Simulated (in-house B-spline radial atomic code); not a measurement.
# Np⁹⁺: excited configurations

Aim: the energies of several excited configurations of Np⁹⁺ above a reference configuration, each from its own self-consistent run.

Program: in-house B-spline radial atomic code version 1. Level of theory: Dirac-Hartree-Fock, average of configuration, Fermi nucleus, basis-set limit. These are calculated values, not measurements, unless marked.

## Step 1: Starting point

| Property | Result |
| --- | --- |
| element | neptunium (Z = 93) |
| charge | +9 |
| electrons | 84 |
| configuration | [Xe] 4f14 5d10 5f1 6s2 6p3 |
| Hamiltonian | Dirac-Coulomb |
| nucleus | Fermi, rms radius 5.744 fm |

The outer shells:

[Xe] 4f14 5d10 5f1 6s2 6p3
```
[Xe] core
4f [↑↓][↑↓][↑↓][↑↓][↑↓][↑↓][↑↓]
5d [↑↓][↑↓][↑↓][↑↓][↑↓]
5f [↑ ][  ][  ][  ][  ][  ][  ]
6s [↑↓]
6p [↑ ][↑ ][↑ ]
```

The boxes draw the filling by Hund's rule, which heavy ions in jj coupling don't follow; these runs average over all states of the configuration.

Input settings:

```ini
Z = 93
electrons = 84.0
configuration = [Xe] 4f14 5d10 5f1 6s2 6p3
hamiltonian = dirac
method = hf
spin_polarised = False
nucleus = fermi
rms_radius = 5.743554869145866
mass_number = 237
atomic_mass = 237.04817164
speed_of_light = 137.035999084
```

This reference run was done before. Its total energy is -28828.468191 hartree, and its levels are (the highest eight at most):

| orbital | occupation | energy (eV) | <r> (bohr) |
| --- | --- | --- | --- |
| 5p3/2 | 4 | -355.39 | 0.7524 |
| 5d3/2 | 4 | -248.53 | 0.8287 |
| 5d5/2 | 6 | -239.13 | 0.8537 |
| 6s1/2 | 2 | -170.19 | 1.336 |
| 6p1/2 | 1 | -147.14 | 1.428 |
| 6p3/2 | 2 | -132.72 | 1.563 |
| 5f5/2 | 0.428571 | -129.76 | 1.094 |
| 5f7/2 | 0.571429 | -128.57 | 1.108 |

## Step 2: [Xe] 4f13 5d10 5f1 5g1 6s2 6p3

The settings differ from step 1 so:

```diff
@@ -2,3 +2,3 @@
 electrons = 84.0
-configuration = [Xe] 4f14 5d10 5f1 6s2 6p3
+configuration = [Xe] 4f13 5d10 5f1 5g1 6s2 6p3
 hamiltonian = dirac
```

The program writes no log. Results of the run, from its result record (rounded, main fields):

```text
status: converged
iterations: 10
energy [hartree]: {"total": -28810.4423456, "kinetic": 35427.7285445, "nuclear": -74010.0979188, "coulomb": 10237.7100303, "exact_exchange": -465.783001544}
breit [hartree]: {"gaunt": 43.72988, "retardation": -4.606941, "frequency_dependence": -1.059804}
qed [hartree]: {"self_energy": 35.52112, "uehling": -9.007435, "wichmann_kroll": 0.4854127}
total_with_corrections [hartree]: -28745.3422984
orbitals [hartree, bohr; first row names the columns]:
  - ["name", "occ", "eps", "<r>"]
  - ["1s1/2", 2.0, -4399.2044, 0.01344]
  - ["2s1/2", 2.0, -837.13362, 0.055596]
  - ["2p1/2", 2.0, -806.74227, 0.04501]
  - ["2p3/2", 4.0, -658.17035, 0.055339]
  - ["3s1/2", 2.0, -219.99883, 0.14466]
  - ["3p1/2", 2.0, -206.20408, 0.13595]
  - ["3p3/2", 4.0, -171.51568, 0.15442]
  - ["3d3/2", 4.0, -149.83946, 0.13328]
  - ["3d5/2", 6.0, -142.89956, 0.13872]
  - ["4s1/2", 2.0, -62.574369, 0.31335]
  - ["4p1/2", 2.0, -56.287007, 0.31161]
  - ["4p3/2", 4.0, -47.001485, 0.34647]
  - ["4d3/2", 4.0, -36.969146, 0.34251]
  - ["4d5/2", 6.0, -35.249041, 0.35303]
  - ["5s1/2", 2.0, -18.594533, 0.64764]
  - ["5p1/2", 2.0, -15.996528, 0.67164]
  - ["5p3/2", 4.0, -13.691353, 0.74161]
  - ["4f5/2", 5.5714, -22.129779, 0.34016]
  - ["4f7/2", 7.4286, -21.680585, 0.34523]
  - ["5d3/2", 4.0, -9.6970327, 0.81134]
  - ["5d5/2", 6.0, -9.3322078, 0.83521]
  - ["5f5/2", 0.42857, -5.1854365, 1.0424]
  - ["5f7/2", 0.57143, -5.1346009, 1.0554]
  - ["5g7/2", 0.44444, -2.1658021, 2.2577]
  - ["5g9/2", 0.55556, -2.1678263, 2.2547]
  - ["6s1/2", 2.0, -6.5424104, 1.3052]
  - ["6p1/2", 1.0, -5.6655461, 1.3911]
  - ["6p3/2", 2.0, -5.0986123, 1.521]
sum_r [bohr^k]: {"-1": 795.965, "1": 37.78847, "2": 34.80094}
energy_minus_base [hartree]: 18.0258455
energy_minus_base_with_corrections [hartree]: 18.0389537
```

Run time: 1.3 s. Hardware: 1 thread, shared host.

energy_minus_base is the energy less that of the reference run.

## Step 3: Run with [Xe] 4f14 5d10 6s2 6p3 10d1

The settings differ from step 2 so:

```diff
@@ -2,3 +2,3 @@
 electrons = 84.0
-configuration = [Xe] 4f13 5d10 5f1 5g1 6s2 6p3
+configuration = [Xe] 4f14 5d10 6s2 6p3 10d1
 hamiltonian = dirac
```

Results of the run:

```text
status: converged
iterations: 9
energy [hartree]: {"total": -28824.5820831, "kinetic": 35439.284608, "nuclear": -74070.6659012, "coulomb": 10276.0513102, "exact_exchange": -469.252100132}
breit [hartree]: {"gaunt": 43.72513, "retardation": -4.605151, "frequency_dependence": -1.059073}
qed [hartree]: {"self_energy": 35.51494, "uehling": -9.006334, "wichmann_kroll": 0.4853533}
total_with_corrections [hartree]: -28759.4894253
orbitals [hartree, bohr; first row names the columns]:
  - ["name", "occ", "eps", "<r>"]
  - ["1s1/2", 2.0, -4398.529, 0.01344]
  - ["2s1/2", 2.0, -836.39247, 0.055593]
  - ["2p1/2", 2.0, -806.01636, 0.045008]
  - ["2p3/2", 4.0, -657.42865, 0.055335]
  - ["3s1/2", 2.0, -219.19678, 0.14467]
  - ["3p1/2", 2.0, -205.40674, 0.13596]
  - ["3p3/2", 4.0, -170.72367, 0.15445]
  - ["3d3/2", 4.0, -149.05234, 0.13331]
  - ["3d5/2", 6.0, -142.11135, 0.13876]
  - ["4s1/2", 2.0, -62.005295, 0.31414]
  - ["4p1/2", 2.0, -55.724981, 0.31252]
  - ["4p3/2", 4.0, -46.509469, 0.34776]
  - ["4d3/2", 4.0, -36.492285, 0.34424]
  - ["4d5/2", 6.0, -34.79087, 0.35492]
  - ["5s1/2", 2.0, -18.54175, 0.65335]
  - ["5p1/2", 2.0, -15.964887, 0.67846]
  - ["5p3/2", 4.0, -13.721979, 0.74964]
  - ["4f5/2", 6.0, -21.579136, 0.34364]
  - ["4f7/2", 8.0, -21.137332, 0.34889]
  - ["5d3/2", 4.0, -9.7664198, 0.82294]
  - ["5d5/2", 6.0, -9.4155199, 0.84722]
  - ["6s1/2", 2.0, -6.7778641, 1.3137]
  - ["6p1/2", 1.0, -5.9058916, 1.3991]
  - ["6p3/2", 2.0, -5.3439078, 1.5261]
  - ["10d3/2", 0.4, -0.82188053, 8.8858]
  - ["10d5/2", 0.6, -0.81482267, 8.9648]
sum_r [bohr^k]: {"-1": 796.6163, "1": 44.0473, "2": 117.3349}
energy_minus_base [hartree]: 3.88610794
energy_minus_base_with_corrections [hartree]: 3.89182682
```

Wall time 1.1 s (1 thread, shared host).

## Step 4: Run with [Xe] 4f14 5d10 6s2 6p3 6f1

The settings differ from step 3 so:

```diff
@@ -2,3 +2,3 @@
 electrons = 84.0
-configuration = [Xe] 4f14 5d10 6s2 6p3 10d1
+configuration = [Xe] 4f14 5d10 6s2 6p3 6f1
 hamiltonian = dirac
```

Results of the run:

```text
status: converged
iterations: 9
energy [hartree]: {"total": -28826.2384188, "kinetic": 35440.7960178, "nuclear": -74099.5784428, "coulomb": 10301.864146, "exact_exchange": -469.320139781}
breit [hartree]: {"gaunt": 43.72407, "retardation": -4.605011, "frequency_dependence": -1.059031}
qed [hartree]: {"self_energy": 35.51457, "uehling": -9.006266, "wichmann_kroll": 0.4853497}
total_with_corrections [hartree]: -28761.1469439
orbitals [hartree, bohr; first row names the columns]:
  - ["name", "occ", "eps", "<r>"]
  - ["1s1/2", 2.0, -4398.2167, 0.01344]
  - ["2s1/2", 2.0, -836.07653, 0.055593]
  - ["2p1/2", 2.0, -805.70128, 0.045008]
  - ["2p3/2", 4.0, -657.11269, 0.055335]
  - ["3s1/2", 2.0, -218.87735, 0.14467]
  - ["3p1/2", 2.0, -205.0876, 0.13596]
  - ["3p3/2", 4.0, -170.40454, 0.15445]
  - ["3d3/2", 4.0, -148.73356, 0.13331]
  - ["3d5/2", 6.0, -141.79248, 0.13876]
  - ["4s1/2", 2.0, -61.689406, 0.31416]
  - ["4p1/2", 2.0, -55.409204, 0.31253]
  - ["4p3/2", 4.0, -46.194609, 0.34778]
  - ["4d3/2", 4.0, -36.17749, 0.34426]
  - ["4d5/2", 6.0, -34.476302, 0.35495]
  - ["5s1/2", 2.0, -18.235095, 0.65361]
  - ["5p1/2", 2.0, -15.659794, 0.67878]
  - ["5p3/2", 4.0, -13.419751, 0.75009]
  - ["4f5/2", 6.0, -21.26481, 0.34369]
  - ["4f7/2", 8.0, -20.823134, 0.34893]
  - ["5d3/2", 4.0, -9.4683088, 0.82372]
  - ["5d5/2", 6.0, -9.118271, 0.84809]
  - ["6s1/2", 2.0, -6.4970268, 1.3178]
  - ["6p1/2", 1.0, -5.6295772, 1.4052]
  - ["6p3/2", 2.0, -5.0745412, 1.5348]
  - ["6f5/2", 0.42857, -2.4824746, 2.4833]
  - ["6f7/2", 0.57143, -2.4706559, 2.4987]
sum_r [bohr^k]: {"-1": 796.9272, "1": 37.65009, "2": 35.4679}
energy_minus_base [hartree]: 2.22977227
energy_minus_base_with_corrections [hartree]: 2.2343082
```

Wall time 0.95 s (1 thread, shared host).

## Step 5: [Xe] 4f14 5d9 5f1 6s2 6p3 10p1

The settings differ from step 4 so:

```diff
@@ -2,3 +2,3 @@
 electrons = 84.0
-configuration = [Xe] 4f14 5d10 6s2 6p3 6f1
+configuration = [Xe] 4f14 5d9 5f1 6s2 6p3 10p1
 hamiltonian = dirac
```

Results of the run:

```text
status: converged
iterations: 10
energy [hartree]: {"total": -28820.5607319, "kinetic": 35435.260057, "nuclear": -74051.7130126, "coulomb": 10263.7583006, "exact_exchange": -467.86607695}
breit [hartree]: {"gaunt": 43.71664, "retardation": -4.603838, "frequency_dependence": -1.059142}
qed [hartree]: {"self_energy": 35.5158, "uehling": -9.006596, "wichmann_kroll": 0.4853674}
total_with_corrections [hartree]: -28755.4747118
orbitals [hartree, bohr; first row names the columns]:
  - ["name", "occ", "eps", "<r>"]
  - ["1s1/2", 2.0, -4398.7382, 0.01344]
  - ["2s1/2", 2.0, -836.59098, 0.055592]
  - ["2p1/2", 2.0, -806.21871, 0.045007]
  - ["2p3/2", 4.0, -657.62638, 0.055334]
  - ["3s1/2", 2.0, -219.35662, 0.14467]
  - ["3p1/2", 2.0, -205.56954, 0.13596]
  - ["3p3/2", 4.0, -170.88238, 0.15444]
  - ["3d3/2", 4.0, -149.21592, 0.13331]
  - ["3d5/2", 6.0, -142.27337, 0.13876]
  - ["4s1/2", 2.0, -62.150073, 0.31413]
  - ["4p1/2", 2.0, -55.868806, 0.3125]
  - ["4p3/2", 4.0, -46.652785, 0.34771]
  - ["4d3/2", 4.0, -36.631278, 0.34455]
  - ["4d5/2", 6.0, -34.929432, 0.35526]
  - ["5s1/2", 2.0, -18.628207, 0.65214]
  - ["5p1/2", 2.0, -16.035701, 0.67698]
  - ["5p3/2", 4.0, -13.779853, 0.74789]
  - ["4f5/2", 6.0, -21.724383, 0.34342]
  - ["4f7/2", 8.0, -21.282403, 0.34865]
  - ["5d3/2", 3.6, -9.8596171, 0.81987]
  - ["5d5/2", 5.4, -9.5068667, 0.84379]
  - ["5f5/2", 0.42857, -5.3964408, 1.0581]
  - ["5f7/2", 0.57143, -5.3476965, 1.0708]
  - ["6s1/2", 2.0, -6.8010649, 1.3089]
  - ["6p1/2", 1.0, -5.9247847, 1.3933]
  - ["6p3/2", 2.0, -5.3566225, 1.5199]
  - ["10p1/2", 0.33333, -0.96105459, 7.7558]
  - ["10p3/2", 0.66667, -0.92605236, 8.0519]
sum_r [bohr^k]: {"-1": 796.4125, "1": 43.22495, "2": 99.05003}
energy_minus_base [hartree]: 7.90745917
energy_minus_base_with_corrections [hartree]: 7.90654036
```

Run time: 1.4 s. Hardware: 1 thread, shared host.

Radial density 4πr²n(r) and radial functions P(r) = rR(r):

| r (bohr) | 4πr²n | 5f7/2 | 6p3/2 | 10p3/2 |
| --- | --- | --- | --- | --- |
| 0.00205 | 57.66 | 0.0000 | 0.0058 | 0.0015 |
| 0.00339 | 94.25 | 0.0000 | 0.0140 | 0.0035 |
| 0.00560 | 131.3 | 0.0000 | 0.0325 | 0.0081 |
| 0.00924 | 144.8 | 0.0001 | 0.0696 | 0.0174 |
| 0.0153 | 129.2 | 0.0007 | 0.1321 | 0.0330 |
| 0.0252 | 142.8 | 0.0038 | 0.1966 | 0.0491 |
| 0.0416 | 180.7 | 0.0196 | 0.1684 | 0.0420 |
| 0.0687 | 146.7 | 0.0830 | -0.0691 | -0.0175 |
| 0.113 | 175.5 | 0.2586 | -0.2814 | -0.0700 |
| 0.187 | 112.2 | 0.5156 | 0.1012 | 0.0270 |
| 0.309 | 124.7 | 0.4376 | 0.3429 | 0.0816 |
| 0.510 | 47.78 | -0.3349 | -0.4710 | -0.1220 |
| 0.843 | 27.66 | -1.0517 | -0.0867 | 0.0325 |
| 1.39 | 8.079 | -0.7705 | 0.9963 | 0.1208 |
| 2.30 | 0.6844 | -0.1656 | 0.4362 | -0.2241 |
| 3.79 | 0.05737 | -0.0055 | 0.0205 | 0.2578 |
| 6.26 | 0.03462 | 0.0000 | -0.0001 | -0.2140 |
| 10.3 | 0.1406 | 0.0000 | 0.0003 | 0.3895 |
| 17.1 | 1.802e-05 | 0.0000 | 0.0000 | 0.0047 |
| 28.2 | 7.513e-10 | 0.0000 | 0.0000 | 0.0000 |

On the record's full grid the radial density has clear maxima near r = 0.0092, 0.042, 0.11, 0.31, 4.9, 8.1 bohr.

X-ray form factor of the spherical density:

| sinθ/λ (1/Å) | f (electrons) |
| --- | --- |
| 0 | 84.000 |
| 0.1 | 80.987 |
| 0.2 | 75.660 |
| 0.3 | 68.861 |
| 0.4 | 62.126 |
| 0.6 | 50.917 |
| 0.8 | 42.470 |
| 1 | 35.971 |
| 1.4 | 26.607 |
| 1.8 | 20.244 |
| 2.5 | 14.514 |
| 4 | 9.008 |
| 6 | 5.215 |

## Step 6: Configuration [Xe] 4f14 5d9 5f1 6s2 6p3 9s1

The settings differ from step 5 so:

```diff
@@ -2,3 +2,3 @@
 electrons = 84.0
-configuration = [Xe] 4f14 5d9 5f1 6s2 6p3 10p1
+configuration = [Xe] 4f14 5d9 5f1 6s2 6p3 9s1
 hamiltonian = dirac
```

Results of the run:

```text
status: converged
iterations: 9
energy [hartree]: {"total": -28821.0199256, "kinetic": 35435.8656759, "nuclear": -74058.2857469, "coulomb": 10269.2760024, "exact_exchange": -467.875857087}
breit [hartree]: {"gaunt": 43.71677, "retardation": -4.603833, "frequency_dependence": -1.059094}
qed [hartree]: {"self_energy": 35.51656, "uehling": -9.006806, "wichmann_kroll": 0.4853779}
total_with_corrections [hartree]: -28755.9331593
orbitals [hartree, bohr; first row names the columns]:
  - ["name", "occ", "eps", "<r>"]
  - ["1s1/2", 2.0, -4398.6703, 0.01344]
  - ["2s1/2", 2.0, -836.5238, 0.055592]
  - ["2p1/2", 2.0, -806.15111, 0.045007]
  - ["2p3/2", 4.0, -657.55885, 0.055334]
  - ["3s1/2", 2.0, -219.28975, 0.14466]
  - ["3p1/2", 2.0, -205.50224, 0.13596]
  - ["3p3/2", 4.0, -170.81512, 0.15444]
  - ["3d3/2", 4.0, -149.14863, 0.13331]
  - ["3d5/2", 6.0, -142.20609, 0.13876]
  - ["4s1/2", 2.0, -62.083673, 0.31413]
  - ["4p1/2", 2.0, -55.801859, 0.31251]
  - ["4p3/2", 4.0, -46.585932, 0.34771]
  - ["4d3/2", 4.0, -36.564432, 0.34455]
  - ["4d5/2", 6.0, -34.862613, 0.35526]
  - ["5s1/2", 2.0, -18.563033, 0.65213]
  - ["5p1/2", 2.0, -15.969833, 0.67702]
  - ["5p3/2", 4.0, -13.714304, 0.74796]
  - ["4f5/2", 6.0, -21.65753, 0.34342]
  - ["4f7/2", 8.0, -21.215563, 0.34866]
  - ["5d3/2", 3.6, -9.7944036, 0.81997]
  - ["5d5/2", 5.4, -9.441771, 0.84389]
  - ["5f5/2", 0.42857, -5.332154, 1.0586]
  - ["5f7/2", 0.57143, -5.2834773, 1.0713]
  - ["6s1/2", 2.0, -6.7393313, 1.309]
  - ["6p1/2", 1.0, -5.8623093, 1.3942]
  - ["6p3/2", 2.0, -5.2950023, 1.521]
  - ["9s1/2", 1.0, -1.3969704, 5.4193]
sum_r [bohr^k]: {"-1": 796.4832, "1": 40.69639, "2": 61.30406}
energy_minus_base [hartree]: 7.44826544
energy_minus_base_with_corrections [hartree]: 7.44809279
```

It took 1.1 s on 1 thread, shared host.

## Step 7: Run with [Xe] 4f14 5d10 5f1 6s2 6p2 6d1

The settings differ from step 6 so:

```diff
@@ -2,3 +2,3 @@
 electrons = 84.0
-configuration = [Xe] 4f14 5d9 5f1 6s2 6p3 9s1
+configuration = [Xe] 4f14 5d10 5f1 6s2 6p2 6d1
 hamiltonian = dirac
```

Results of the run:

```text
status: converged
iterations: 9
energy [hartree]: {"total": -28827.0911329, "kinetic": 35440.4539449, "nuclear": -74123.8481791, "coulomb": 10325.6462749, "exact_exchange": -469.343173563}
breit [hartree]: {"gaunt": 43.71463, "retardation": -4.603703, "frequency_dependence": -1.058521}
qed [hartree]: {"self_energy": 35.51227, "uehling": -9.005926, "wichmann_kroll": 0.4853295}
total_with_corrections [hartree]: -28762.0092566
orbitals [hartree, bohr; first row names the columns]:
  - ["name", "occ", "eps", "<r>"]
  - ["1s1/2", 2.0, -4397.9447, 0.01344]
  - ["2s1/2", 2.0, -835.77797, 0.055593]
  - ["2p1/2", 2.0, -805.40711, 0.045008]
  - ["2p3/2", 4.0, -656.81371, 0.055335]
  - ["3s1/2", 2.0, -218.56213, 0.14467]
  - ["3p1/2", 2.0, -204.77281, 0.13597]
  - ["3p3/2", 4.0, -170.08958, 0.15446]
  - ["3d3/2", 4.0, -148.42164, 0.13331]
  - ["3d5/2", 6.0, -141.48005, 0.13876]
  - ["4s1/2", 2.0, -61.381117, 0.31419]
  - ["4p1/2", 2.0, -55.10085, 0.31257]
  - ["4p3/2", 4.0, -45.888314, 0.34783]
  - ["4d3/2", 4.0, -35.874379, 0.3443]
  - ["4d5/2", 6.0, -34.173642, 0.355]
  - ["5s1/2", 2.0, -17.946464, 0.65467]
  - ["5p1/2", 2.0, -15.377693, 0.68016]
  - ["5p3/2", 4.0, -13.148526, 0.75201]
  - ["4f5/2", 6.0, -20.96298, 0.34378]
  - ["4f7/2", 8.0, -20.521565, 0.34903]
  - ["5d3/2", 4.0, -9.2225754, 0.82703]
  - ["5d5/2", 6.0, -8.8768559, 0.85201]
  - ["5f5/2", 0.42857, -4.8467362, 1.0885]
  - ["5f7/2", 0.57143, -4.8031426, 1.1021]
  - ["6s1/2", 2.0, -6.2768959, 1.3306]
  - ["6p1/2", 0.66667, -5.4693505, 1.4239]
  - ["6p3/2", 1.3333, -4.9396076, 1.557]
  - ["6d3/2", 0.4, -3.7127868, 1.8391]
  - ["6d5/2", 0.6, -3.6410798, 1.8798]
sum_r [bohr^k]: {"-1": 797.1881, "1": 36.74549, "2": 31.59363}
energy_minus_base [hartree]: 1.37705815
energy_minus_base_with_corrections [hartree]: 1.37199555
```

Wall time 1 s (1 thread, shared host).

## Step 8: The excitation energies

| net move | configuration | energy above the reference (eV) | with Breit, QED, recoil (eV) | largest <r> (bohr) |
| --- | --- | --- | --- | --- |
| 6p → 6d | [Xe] 4f14 5d10 5f1 6s2 6p2 6d1 | 37.472 | 37.334 | 1.88 |
| 5f → 6f | [Xe] 4f14 5d10 6s2 6p3 6f1 | 60.675 | 60.799 | 2.50 |
| 5f → 10d | [Xe] 4f14 5d10 6s2 6p3 10d1 | 105.75 | 105.90 | 8.96 |
| 5d → 9s | [Xe] 4f14 5d9 5f1 6s2 6p3 9s1 | 202.68 | 202.67 | 5.42 |
| 5d → 10p | [Xe] 4f14 5d9 5f1 6s2 6p3 10p1 | 215.17 | 215.15 | 8.05 |
| 4f → 5g | [Xe] 4f13 5d10 5f1 5g1 6s2 6p3 | 490.51 | 490.86 | 2.26 |

Quantum defects of the promoted electron, δ = n − ζ/√(−2ε) with ζ = 10 and ε its orbital energy in hartree:

| promotion | δ |
| --- | --- |
| 5f → 10d | 2.180 |
| 5d → 9s | 3.017 |
| 5d → 10p | 2.698 |

**Reading.** At the bottom stands 6p → 6d (37.472 eV), at the top 4f → 5g (490.51 eV). Koopmans' estimate of the ionisation threshold is 128.57 eV; 3 configurations exceed it by over 2 % and could autoionise. Of those tabulated, the defect is largest for 9s (3.02) and least for 10d (2.18): low angular momentum penetrates the core, high angular momentum stays outside it. Two partly filled shells share a symmetry and can mix in the average, which may lower the energy, for: 5d → 10p; 4f → 5g. These are averages over configurations, without correlation, not spectroscopic levels.
